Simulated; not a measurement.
## Molecular dynamics of Mg$_{2}$V$_{3}$O$_{8}$

input.yaml

```yaml
crystal:
  lattice:
    - [5.966406, 0.0, 0.0]
    - [-2.983203, 5.167059, 0.0]
    - [0.0, 0.0, 9.616904]
  atoms:
    - { symbol: Mg, position: [0.3333333, 0.6666667, 0.52059] }
    - { symbol: Mg, position: [0.6666667, 0.3333333, 0.02059] }
    - { symbol: Mg, position: [0.3333333, 0.6666667, 0.921494] }
    - { symbol: Mg, position: [0.6666667, 0.3333333, 0.421494] }
    - { symbol: V, position: [0.8374385, 0.1625615, 0.743762], spin: 1.5 }
    - { symbol: V, position: [0.1625615, 0.325123, 0.243762], spin: 1.5 }
    - { symbol: V, position: [0.325123, 0.1625615, 0.743762], spin: 1.5 }
    - { symbol: V, position: [0.674877, 0.8374385, 0.243762], spin: 1.5 }
    - { symbol: V, position: [0.1625615, 0.8374385, 0.243762], spin: 1.5 }
    - { symbol: V, position: [0.8374385, 0.674877, 0.743762], spin: 1.5 }
    - { symbol: O, position: [0.164762, 0.329524, 0.647722] }
    - { symbol: O, position: [0.835238, 0.164762, 0.147722] }
    - { symbol: O, position: [0.329524, 0.164762, 0.147722] }
    - { symbol: O, position: [0.670476, 0.835238, 0.647722] }
    - { symbol: O, position: [0.164762, 0.835238, 0.647722] }
    - { symbol: O, position: [0.835238, 0.670476, 0.147722] }
    - { symbol: O, position: [0.48204, 0.96408, 0.363725] }
    - { symbol: O, position: [0.51796, 0.48204, 0.863725] }
    - { symbol: O, position: [0.96408, 0.48204, 0.863725] }
    - { symbol: O, position: [0.03592, 0.51796, 0.363725] }
    - { symbol: O, position: [0.0, 0.0, 0.854174] }
    - { symbol: O, position: [0.0, 0.0, 0.354174] }
    - { symbol: O, position: [0.6666667, 0.3333333, 0.631618] }
    - { symbol: O, position: [0.48204, 0.51796, 0.363725] }
    - { symbol: O, position: [0.51796, 0.03592, 0.863725] }
    - { symbol: O, position: [0.3333333, 0.6666667, 0.131618] }
magnetization:
  spin_polarized: true
basis:
  ecutwfc: 420.0
kpoints:
  mp_grid: { grid: [2, 2, 1] }
hamiltonian:
  xc: pbe
  dispersion: d3bj
scf:
  occupations: { method: fermi_dirac, width: 0.05 }
  lower_state_search: "off"
md:
  timestep: 1
  n_steps: 90
  ensemble: nvt_nose_hoover
  temperature: 500.0
  initial_velocities: maxwell_boltzmann
  seed: 898147
  nose_hoover: { tau: 50.0, chain_length: 1 }
```

Command:

```bash
$ dft run input.yaml --threads 2 --pin off --max-ram 5120MiB --backend cpu --events-out ev --progress --plain --runs-dir out
```

It starts from an unrelaxed structure (largest force component 0.75 eV/Å).

Output, in part (step lines):

```
md step     0: t =     0.00 fs  T =   500.0 K  F+E_penalty+E_count = -34277.50893655 eV  E_kin = 1.615750 eV  conserved = -34275.89318656 eV  (34 SCF iters)
md step     1: t =     1.00 fs  T =   498.7 K  F+E_penalty+E_count = -34277.50460364 eV  E_kin = 1.611405 eV  conserved = -34275.89319874 eV  (22 SCF iters)
md step     2: t =     2.00 fs  T =   493.2 K  F+E_penalty+E_count = -34277.48691805 eV  E_kin = 1.593739 eV  conserved = -34275.89318472 eV  (23 SCF iters)
md step     3: t =     3.00 fs  T =   483.7 K  F+E_penalty+E_count = -34277.45612875 eV  E_kin = 1.563013 eV  conserved = -34275.89314511 eV  (23 SCF iters)
md step     4: t =     4.00 fs  T =   470.3 K  F+E_penalty+E_count = -34277.41288475 eV  E_kin = 1.519898 eV  conserved = -34275.89307995 eV  (21 SCF iters)
md step     5: t =     5.00 fs  T =   453.5 K  F+E_penalty+E_count = -34277.35821733 eV  E_kin = 1.465450 eV  conserved = -34275.89299427 eV  (24 SCF iters)
md step     6: t =     6.00 fs  T =   433.6 K  F+E_penalty+E_count = -34277.29349551 eV  E_kin = 1.401065 eV  conserved = -34275.89289351 eV  (22 SCF iters)
md step     7: t =     7.00 fs  T =   411.1 K  F+E_penalty+E_count = -34277.22035268 eV  E_kin = 1.328404 eV  conserved = -34275.89278204 eV  (22 SCF iters)
[... lines left out ...]
md step    90: t =    90.00 fs  T =   572.4 K  F+E_penalty+E_count = -34276.42233243 eV  E_kin = 1.849583 eV  conserved = -34275.89151825 eV  (20 SCF iters)
```

The steps, from the saved trajectory:

```csv
time (fs),T (K),potential energy less start (eV),conserved less start (meV/atom)
0,500,0.000,0.00
3,484,0.053,0.00
6,434,0.215,0.01
9,361,0.453,0.02
12,281,0.713,0.04
15,214,0.936,0.06
18,177,1.062,0.07
21,181,1.058,0.06
24,221,0.941,0.04
27,279,0.773,0.02
30,331,0.631,0.01
33,363,0.562,0.01
36,372,0.569,0.02
39,367,0.625,0.03
42,359,0.691,0.04
45,356,0.745,0.04
48,361,0.773,0.05
51,377,0.772,0.05
54,401,0.746,0.04
57,427,0.722,0.03
60,439,0.747,0.02
63,426,0.854,0.03
66,397,1.013,0.06
69,379,1.131,0.08
72,397,1.137,0.07
75,441,1.062,0.05
78,490,0.986,0.04
81,527,0.953,0.05
84,553,0.961,0.05
87,568,1.006,0.06
90,572,1.087,0.06
```

The run went to its last step. The conserved energy stayed within 0.079 meV per atom of its start (net change 0.064 meV per atom), so the integration is sound. The mean temperature of the second half is 11 % below the set value. A run of 0.09 ps of so small a system gives no equilibrium averages. No Hubbard correction was used and the magnetic state wasn't searched. Limits of this set-up: coarse k mesh.

Mean squared displacements from the first frame to the last, about the centre of mass: Mg 0.01 Å², V 0.08 Å², O 0.03 Å².

Last frame:

```xyz
26
Lattice="5.9664 0.0000 0.0000 -2.9832 5.1671 0.0000 0.0000 0.0000 9.6169" Properties=species:S:1:pos:R:3
Mg 0.033 3.509 5.083
Mg 3.082 1.729 0.232
Mg -0.025 3.302 8.855
Mg 2.886 1.714 4.136
V 4.549 0.924 7.047
V -0.143 1.744 2.631
V 1.422 0.532 7.324
V 1.588 4.398 2.150
V -1.347 4.557 2.097
V 2.892 3.489 7.224
O -0.076 1.673 5.983
O 4.583 0.907 1.522
O 1.526 1.028 1.243
O 1.571 4.241 6.196
O -1.466 4.263 6.287
O 3.071 3.552 1.433
O -0.078 5.008 3.315
O 1.581 2.318 8.288
O 4.252 2.332 8.333
O -1.378 2.723 3.548
O -0.026 -0.151 8.336
O 0.109 0.106 3.312
O 2.901 1.538 6.107
O 1.322 2.739 3.465
O 2.941 0.047 8.392
O -0.004 3.509 1.335
```

Run time: 19 min on 2 threads of AMD EPYC 7B13 (Zen 3) (shared host), peak memory 0.95 GiB.
